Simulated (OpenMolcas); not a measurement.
# Ir³⁺ among point charges: CASSCF and CASPT2 levels and susceptibility

How does a field of 6 point charges split the states of Ir³⁺, and what χT follows?

Method: state-averaged CASSCF and CASPT2, spin-orbit coupling by RASSI with atomic mean-field integrals. Code: OpenMolcas 26.06.

## Step 1: The atom as given

```
Species                           : Ir³⁺ (iridium, Z = 77, 74 electrons)
Basis                             : ANO-RCC-VDZP [7s6p4d2f], 59 functions
Scalar Hamiltonian                : DKH2, point nucleus
Inactive shells                   : 1s 2s 2p 3s 3p 3d 4s 4p 4d 4f 5s 5p
Active space                      : 6 electrons in 5 orbitals (5d)
Some configurations of this space : 5d6
Orbitals                          : optimised for each spin and parity, averaged over all roots
```

The outer shells:

5d6
```
5d [↑↓][↑ ][↑ ][↑ ][↑ ]
```

The ion sits among 6 point charges of -1.7 e arranged as an octahedron (Oh), 2.31 Å from the ion.

The work runs as a chain of OpenMolcas steps in one folder; each step below is one input file. Labels, J, g values, rates, χT and fits are worked out afterwards by a script from the matrices that RASSI stores. The input lists half of the charges; inversion (Group=XYZ) makes the rest.

## Step 2: Basis and integrals

a.inp reads:

```
&GATEWAY
Coord
1

Ir 0.0 0.0 0.0
Basis=ANO-RCC-VDZP
Group=XYZ
NoMove
AngMom=0.0 0.0 0.0
AMFI
XField
3 Angstrom 0
2.310000 0.000000 0.000000 -1.700000
0.000000 2.310000 0.000000 -1.700000
0.000000 0.000000 2.310000 -1.700000
&SEWARD
```

Command:

```bash
$ OMP_NUM_THREADS=1 MOLCAS_MEM=1689 MOLCAS_PROJECT=a pymolcas a.inp > a.log
```

Output:

```text
Basis set label: IR.ANO-RCC...7S6P4D2F.

      Electronic valence basis set:
      ------------------
      Associated Effective Charge  77.000000 au
      Associated Actual Charge     77.000000 au
      Nuclear Model: Point charge

      Shell  nPrim  nBasis  Cartesian Spherical Contaminant
         s      24       7        X
         p      21       6        X
         d      15       4                 X
         f      11       2                 X
                  Relativistic Douglas-Kroll-Hess integrals:
                    - DKH order of Hamiltonian: 2
                    - DKH order of Properties : 0
                  Atomic mean-field integrals
```

## Step 3: Reference wave functions, quintets of even parity, 5 roots

a.inp reads:

```
&RASSCF
FileOrb=start.orb
Symmetry=1
Spin=5
nActEl=6 0 0
Inactive=15 19
Ras2=5 0
CIRoot=5 5 1
SDav=5
CIMx=300
Iter=120 100
PrWF=0.3
OrbListing=Nothing
MaxOrb=0
>>> COPY $Project.JobIph JOB001
```

start.orb holds the contracted functions of the basis, ordered by shell, or the orbitals of the step before.

Output, cut to the lines that bear on the results:

```text
[...]
      Number of active orbitals                  5
[...]
      Spin quantum number                      2.0
[...]
      Active orbitals                            5   0
[...]
      Number of CSFs                             5
      Number of root(s) required                 5
[...]
      Convergence after  8 iterations
[...]
      Natural orbitals and occupation numbers for root  1
      sym 1:   1.000000   1.000000   1.000000   2.000000   1.000000
      Natural orbitals and occupation numbers for root  2
      sym 1:   1.000000   2.000000   1.000000   1.000000   1.000000
      Natural orbitals and occupation numbers for root  3
      sym 1:   2.000000   1.000000   1.000000   1.000000   1.000000
::    RASSCF root number  1 Total energy: -17815.78801777
::    RASSCF root number  2 Total energy: -17815.78801777
::    RASSCF root number  3 Total energy: -17815.78801777
::    RASSCF root number  4 Total energy: -17815.76092638
::    RASSCF root number  5 Total energy: -17815.76092638
```

## Step 4: Reference wave functions, triplets of even parity, 45 roots

a.inp reads:

```
&RASSCF
FileOrb=start.orb
Symmetry=1
Spin=3
nActEl=6 0 0
Inactive=15 19
Ras2=5 0
CIRoot=45 45 1
SDav=45
CIMx=300
Iter=120 100
PrWF=0.3
OrbListing=Nothing
MaxOrb=0
>>> COPY $Project.JobIph JOB002
```

Output, cut to the lines that bear on the results:

```text
[...]
      Number of active orbitals                  5
[...]
      Spin quantum number                      1.0
[...]
      Active orbitals                            5   0
[...]
      Number of CSFs                            45
      Number of root(s) required                45
[...]
      Convergence after  7 iterations
[...]
      Natural orbitals and occupation numbers for root  1
      sym 1:   1.175152   1.782800   0.234486   1.907950   0.899613
      Natural orbitals and occupation numbers for root  2
      sym 1:   1.768912   1.189048   0.883892   1.908280   0.249868
      Natural orbitals and occupation numbers for root  3
      sym 1:   1.905460   1.882140   0.122694   1.075799   1.013907
::    RASSCF root number  1 Total energy: -17815.72294238
::    RASSCF root number  2 Total energy: -17815.72294238
::    RASSCF root number  3 Total energy: -17815.72294238
[...]
::    RASSCF root number 27 Total energy: -17815.66290373
::    RASSCF root number 28 Total energy: -17815.65366991
::    RASSCF root number 29 Total energy: -17815.65366991
::    RASSCF root number 30 Total energy: -17815.65366991
```

## Step 5: CASSCF: singlets of even parity, 50 roots

a.inp reads:

```
&RASSCF
FileOrb=start.orb
Symmetry=1
Spin=1
nActEl=6 0 0
Inactive=15 19
Ras2=5 0
CIRoot=50 50 1
SDav=50
CIMx=300
Iter=120 100
PrWF=0.3
OrbListing=Nothing
MaxOrb=0
>>> COPY $Project.JobIph JOB003
```

Output, cut to the lines that bear on the results:

```text
[...]
      Number of active orbitals                  5
[...]
      Spin quantum number                      0.0
[...]
      Active orbitals                            5   0
[...]
      Number of CSFs                            50
      Number of root(s) required                50
[...]
      Convergence after  7 iterations
[...]
      Natural orbitals and occupation numbers for root  1
      sym 1:   1.935919   1.935919   0.096122   1.935919   0.096122
      Natural orbitals and occupation numbers for root  2
      sym 1:   1.911007   1.046485   0.958551   1.953972   0.129986
      Natural orbitals and occupation numbers for root  3
      sym 1:   1.954673   1.929120   0.112139   1.027615   0.976453
::    RASSCF root number  1 Total energy: -17815.70418789
::    RASSCF root number  2 Total energy: -17815.68617429
::    RASSCF root number  3 Total energy: -17815.68617429
[...]
::    RASSCF root number 27 Total energy: -17815.60650042
::    RASSCF root number 28 Total energy: -17815.60650042
::    RASSCF root number 29 Total energy: -17815.60180225
::    RASSCF root number 30 Total energy: -17815.59482317
```

## Step 6: RASSI: spin-orbit coupling between the states

a.inp reads:

```
&RASSI
NrOfJobIphs=3 5 45 50
1 2 3 4 5
1 2 3 4 5 6 7 8 9 10 11 12 13 14 15 16 17 18 19 20 21 22 23 24 25 26 27
28 29 30 31 32 33 34 35 36 37 38 39 40 41 42 43 44 45
1 2 3 4 5 6 7 8 9 10 11 12 13 14 15 16 17 18 19 20 21 22 23 24 25 26 27
28 29 30 31 32 33 34 35 36 37 38 39 40 41 42 43 44 45 46 47 48 49 50
IphNames
JOB001
JOB002
JOB003
EJob
SpinOrbit
DIPRint=1.0
SOCoupling=1000.0
Subsets=2
Property=9
'ANGMOM' 1 'ANGMOM' 2 'ANGMOM' 3 'MLTPL  1' 1 'MLTPL  1' 2 'MLTPL  1' 3
'AMFI' 1 'AMFI' 2 'AMFI' 3
SOProperty=3
'ANGMOM' 1 'ANGMOM' 2 'ANGMOM' 3
```

Command:

```bash
$ OMP_NUM_THREADS=1 MOLCAS_MEM=1689 MOLCAS_PROJECT=a pymolcas a.inp > a.log
```

Output, cut to the lines that bear on the results:

```text
SPIN-FREE ENERGIES:
  (Shifted by EMIN (a.u.) =     -17815.7880177697)
 SF State       Relative EMIN(au)   Rel lowest level(eV)    D:o, cm**(-1)      L_eff
     1             0.0000000000        0.0000000000              0.0000         2.0
     2             0.0000000000        0.0000000000              0.0000         2.0
     3             0.0000000000        0.0000000000              0.0000         2.0
     4             0.0270913876        0.7371942119           5945.8723         2.0
     5             0.0270913876        0.7371942119           5945.8723         2.0
     6             0.0650753848        1.7707914307          14282.3961         4.1
     7             0.0650753848        1.7707914307          14282.3961         4.1
     8             0.0650753848        1.7707914307          14282.3961         4.1
     9             0.0755202854        2.0550116565          16574.7868         4.5
    10             0.0755202854        2.0550116565          16574.7868         4.5
[...]
Eigenvalues of complex Hamiltonian:
   -----------------------------------
  (Shifted by EMIN (a.u.) =     -17815.7880177697)
 SO State       Relative EMIN(au)   Rel lowest level(eV)    D:o, cm**(-1)     J-value
     1            -0.0320846933        0.0000000000              0.0000         3.4
     2            -0.0320846933        0.0000000001              0.0000         3.0
     3            -0.0320846933        0.0000000000              0.0000         3.0
     4            -0.0310416721        0.0283820539            228.9167         3.2
     5            -0.0310416721        0.0283820538            228.9167         2.9
     6            -0.0295604431        0.0686883483            554.0089         3.6
     7            -0.0295604431        0.0686883481            554.0089         3.6
     8            -0.0295604431        0.0686883481            554.0089         1.7
     9            -0.0292647618        0.0767342461            618.9034         3.0
    10            -0.0090844694        0.6258679771           5047.9657         2.0
    11            -0.0090844694        0.6258679771           5047.9657         2.1
[...]
```

These steps took 27 s in all on 1 thread of Intel Xeon Platinum 8488C (Sapphire Rapids), shared host.

States without spin-orbit coupling:

```csv
state,degeneracy,E (cm-1),free-ion L (%)
5T2,3,0,D (100)
5E,2,5946,D (100)
3T1,3,14282,H (59)
3T2,3,16575,H (69)
1A1,1,18399,G (49)
3T1,3,18576,H (67)
3T2,3,20578,G (74)
3E,2,20588,H (69)
3T1,3,21360,P (54)
1T1,3,22352,I (65)
3T2,3,24169,F (73)
3A2,1,24380,F (100)
3T1,3,24801,H (46)
3E,2,25503,G (66)
1T2,3,25999,I (95)
3A1,1,27459,G (100)
1E,2,27963,G (69)
1A1,1,28650,I (50)
3T2,3,29486,D (85)
3T1,3,29544,G (41)
1T2,3,29832,I (59)
1A2,1,30398,I (96)
1T1,3,30433,G (63)
3E,2,32599,D (93)
```

With spin-orbit coupling:

```json
{"E (cm-1)": "0.0", "Degeneracy": "3", "Label": "T2", "2S+1": "5"}
{"E (cm-1)": "228.9", "Degeneracy": "2", "Label": "E", "2S+1": "5"}
{"E (cm-1)": "554.0", "Degeneracy": "3", "Label": "T1", "2S+1": "5"}
{"E (cm-1)": "618.9", "Degeneracy": "1", "Label": "A1", "2S+1": "5"}
{"E (cm-1)": "5048", "Degeneracy": "3", "Label": "T2", "2S+1": "5"}
{"E (cm-1)": "5553", "Degeneracy": "3", "Label": "T1", "2S+1": "5"}
{"E (cm-1)": "9179", "Degeneracy": "2", "Label": "E", "2S+1": "5"}
{"E (cm-1)": "9921", "Degeneracy": "3", "Label": "T2", "2S+1": "5"}
{"E (cm-1)": "10799", "Degeneracy": "1", "Label": "A2", "2S+1": "5"}
{"E (cm-1)": "11612", "Degeneracy": "3", "Label": "T1", "2S+1": "5"}
{"E (cm-1)": "11957", "Degeneracy": "1", "Label": "A1", "2S+1": "5"}
{"E (cm-1)": "13492", "Degeneracy": "1", "Label": "A1", "2S+1": "3"}
{"E (cm-1)": "15721", "Degeneracy": "3", "Label": "T1", "2S+1": "3"}
{"E (cm-1)": "15868", "Degeneracy": "2", "Label": "E", "2S+1": "3"}
{"E (cm-1)": "18403", "Degeneracy": "3", "Label": "T2", "2S+1": "3"}
{"E (cm-1)": "20122", "Degeneracy": "2", "Label": "E", "2S+1": "3"}
{"E (cm-1)": "20161", "Degeneracy": "3", "Label": "T2", "2S+1": "3"}
{"E (cm-1)": "20371", "Degeneracy": "1", "Label": "A2", "2S+1": "3"}
{"E (cm-1)": "20527", "Degeneracy": "3", "Label": "T1", "2S+1": "3"}
{"E (cm-1)": "20936", "Degeneracy": "3", "Label": "T2", "2S+1": "3"}
{"E (cm-1)": "21248", "Degeneracy": "2", "Label": "E", "2S+1": "3"}
{"E (cm-1)": "22156", "Degeneracy": "3", "Label": "T1", "2S+1": "3"}
{"E (cm-1)": "22220", "Degeneracy": "3", "Label": "T2", "2S+1": "3"}
{"E (cm-1)": "22255", "Degeneracy": "3", "Label": "T1", "2S+1": "3"}
```

The table of states holds 24 of 43 computed; the rest, higher up, is left out.

Powder χT (cm³ K/mol): 3.36 at 2 K, 3.38 at 5 K, 3.42 at 10 K, 3.51 at 20 K, 3.74 at 50 K, 4.06 at 100 K, 4.27 at 150 K, 4.43 at 200 K, 4.55 at 250 K, 4.63 at 300 K.

Orbitals of the lowest block (energies include the constant potential of the surroundings):

| shell | space | energy (hartree) | mean occupation | ⟨r²⟩ (bohr²) |
| --- | --- | --- | --- | --- |
| 1s | inactive | -2805.0505 | 2.000 | 0.000388 |
| 2s | inactive | -495.5022 | 2.000 | 0.00633 |
| 2p | inactive | -432.3699 | 6.000 | 0.00529 |
| 3s | inactive | -117.4177 | 2.000 | 0.0413 |
| 3p | inactive | -98.5125 | 6.000 | 0.0421 |
| 3d | inactive | -76.6924 | 10.000 | 0.0352 |
| 4s | inactive | -25.4003 | 2.000 | 0.203 |
| 4p | inactive | -19.0545 | 6.000 | 0.229 |
| 4d | inactive | -10.9080 | 10.000 | 0.264 |
| 4f | inactive | -1.8472 | 14.000 | 0.343 |
| 5s | inactive | -3.0478 | 2.000 | 1.10 |
| 5p | inactive | -1.2838 | 6.000 | 1.45 |
| 5d | RAS2 |  | 6.000 | 2.78 |

## Step 7: CASPT2: IPEA 0.25, imaginary shift 0.1 (closed shells correlated: 5s 5p)

a.inp reads:

```
>>> COPY JOB001 $Project.JobIph
&CASPT2
Multistate=5 1 2 3 4 5
NoMult
Frozen=14 16
IPEA=0.25
Imaginary=0.1
MaxIter=60
WThr=0.0 0.3 0.05
PrWF=0.5
NoMix
>>> COPY JOB002 $Project.JobIph
&CASPT2
Multistate=45 1 2 3 4 5 6 7 8 9 10 11 12 13 14 15 16 17 18 19 20 21 22
23 24 25 26 27 28 29 30 31 32 33 34 35 36 37 38 39 40 41 42 43 44 45
NoMult
Frozen=14 16
IPEA=0.25
Imaginary=0.1
MaxIter=60
WThr=0.0 0.3 0.05
PrWF=0.5
NoMix
>>> COPY JOB003 $Project.JobIph
&CASPT2
Multistate=50 1 2 3 4 5 6 7 8 9 10 11 12 13 14 15 16 17 18 19 20 21 22
23 24 25 26 27 28 29 30 31 32 33 34 35 36 37 38 39 40 41 42 43 44 45 46
47 48 49 50
NoMult
Frozen=14 16
IPEA=0.25
Imaginary=0.1
MaxIter=60
WThr=0.0 0.3 0.05
PrWF=0.5
NoMix
```

Output, cut to the lines that bear on the results:

```text
[...]
      Active orbitals                            5   0
[...]
      E2 (Variational):          -0.2112970334
      Total energy:          -17815.9993148031
[...]
::    CASPT2 Root  1     Total energy: -17815.99931480
::    CASPT2 Root  2     Total energy: -17815.99931151
[...]
::    CASPT2 Root 27     Total energy: -17815.83271599
::    CASPT2 Root 28     Total energy: -17815.83240574
::    CASPT2 Root 29     Total energy: -17815.83080773
::    CASPT2 Root 30     Total energy: -17815.82281200
```

Time for this run: 7.8 s (1 thread of Intel Xeon Platinum 8488C (Sapphire Rapids), shared host).

SS-CASPT2: lowest energy less the reference's lowest, -0.2113 hartree; reference weights 0.940 to 0.955.

States without spin-orbit coupling:

```
state  degeneracy  E (cm-1)  free-ion L (%)
  5T2           3         0         D (100)
   5E           2      6454         D (100)
  3T1           3     13260          H (59)
  3T2           3     15465          H (69)
  1A1           1     17180          G (49)
  3T1           3     17718          H (67)
  3T2           3     19123          G (74)
  3T1           3     19436          P (54)
   3E           2     19646          H (69)
  1T1           3     21125          I (65)
  3T2           3     22405          F (73)
  3A2           1     22659         F (100)
  3T1           3     23969          H (46)
   3E           2     24537          G (66)
  1T2           3     24825          I (95)
   1E           2     26079          G (69)
  3A1           1     26285         G (100)
  1A1           1     26474          I (50)
  3T2           3     26693          D (85)
  1T2           3     27983          I (59)
  1T1           3     28415          G (63)
  3T1           3     28624          G (41)
  1A2           1     29469          I (96)
   3E           2     30002          D (93)
```

With spin-orbit coupling:

| E (cm-1) | Degeneracy | Label | 2S+1 |
| --- | --- | --- | --- |
| 0 | 3 | T2 | 5 |
| 200 | 2 | E | 5 |
| 600 | 3 | T1 | 5 |
| 630 | 1 | A1 | 5 |
| 4840 | 3 | T2 | 5 |
| 5650 | 3 | T1 | 5 |
| 8960 | 2 | E | 5 |
| 10060 | 3 | T2 | 5 |
| 11260 | 1 | A2 | 5 |
| 11660 | 3 | T1 | 5 |
| 11960 | 1 | A1 | 5 |
| 12630 | 1 | A1 | 3 |
| 15000 | 2 | E | 3 |
| 15040 | 3 | T1 | 3 |
| 17690 | 3 | T2 | 3 |
| 19010 | 3 | T2 | 3 |
| 19320 | 2 | E | 3 |
| 19420 | 1 | A2 | 3 |
| 19520 | 3 | T1 | 3 |
| 19830 | 3 | T2 | 3 |
| 20170 | 2 | E | 3 |
| 21050 | 3 | T1 | 3 |
| 21400 | 3 | T1 | 3 |
| 21400 | 3 | T2 | 3 |

Powder χT (cm³ K/mol): 3.31 at 2 K, 3.33 at 5 K, 3.37 at 10 K, 3.46 at 20 K, 3.71 at 50 K, 4.00 at 100 K, 4.18 at 150 K, 4.31 at 200 K, 4.42 at 250 K, 4.50 at 300 K.

## Step 8: The methods side by side

A. CASSCF
B. SS-CASPT2, IPEA 0.25, imaginary shift 0.1 (closed shells correlated: 5s 5p)

```csv
method,ground state,first state of that spin (cm-1),first gap with spin-orbit (cm-1),χT at 300 K
A,5T2,5E 5946,228.9,4.63
B,5T2,5E 6454,201.3,4.50
```

## Step 9: What came out

| quantity | value |
| --- | --- |
| method | SS-CASPT2, IPEA 0.25, imaginary shift 0.1 (closed shells correlated: 5s 5p) |
| spin-free ground state | 5T2, 3-fold in its orbital part |
| first state of the same spin within the active space | 5E at 6450 cm⁻¹ |
| lowest level | 3-fold T2 |
| next level | 201.3 cm⁻¹ |
| χT at 300 K | 4.50 cm³ K/mol |
| effective moment at 300 K | 6.00 μB |

Cost by method:

```
                                              method  time of its own steps  time with the reference
                                           A. CASSCF                   27 s                     27 s
B. SS-CASPT2, IPEA 0.25, imaginary shift 0.1, +5s 5p                  7.8 s                     35 s
```

Times are of one thread on a shared host.

In words: The spin-free ground state (5T2) comes to 100 % from free-ion D terms and keeps the highest spin of the shell. χT at 300 K is 4.50, against 3.01 cm³ K/mol for the spin alone, so orbital moment adds to it. An active space of the d shell alone favours high spin; real ions in strong fields can be low spin. CASPT2 does not keep the components of a term degenerate, and the means are used. The field of point charges can differ much from that of real complexes. With metal d orbitals alone active, the gaps between spin states are rough; where two lie within a few thousand cm-1, their order is open. This is an electrostatic model: the charges have no orbitals.
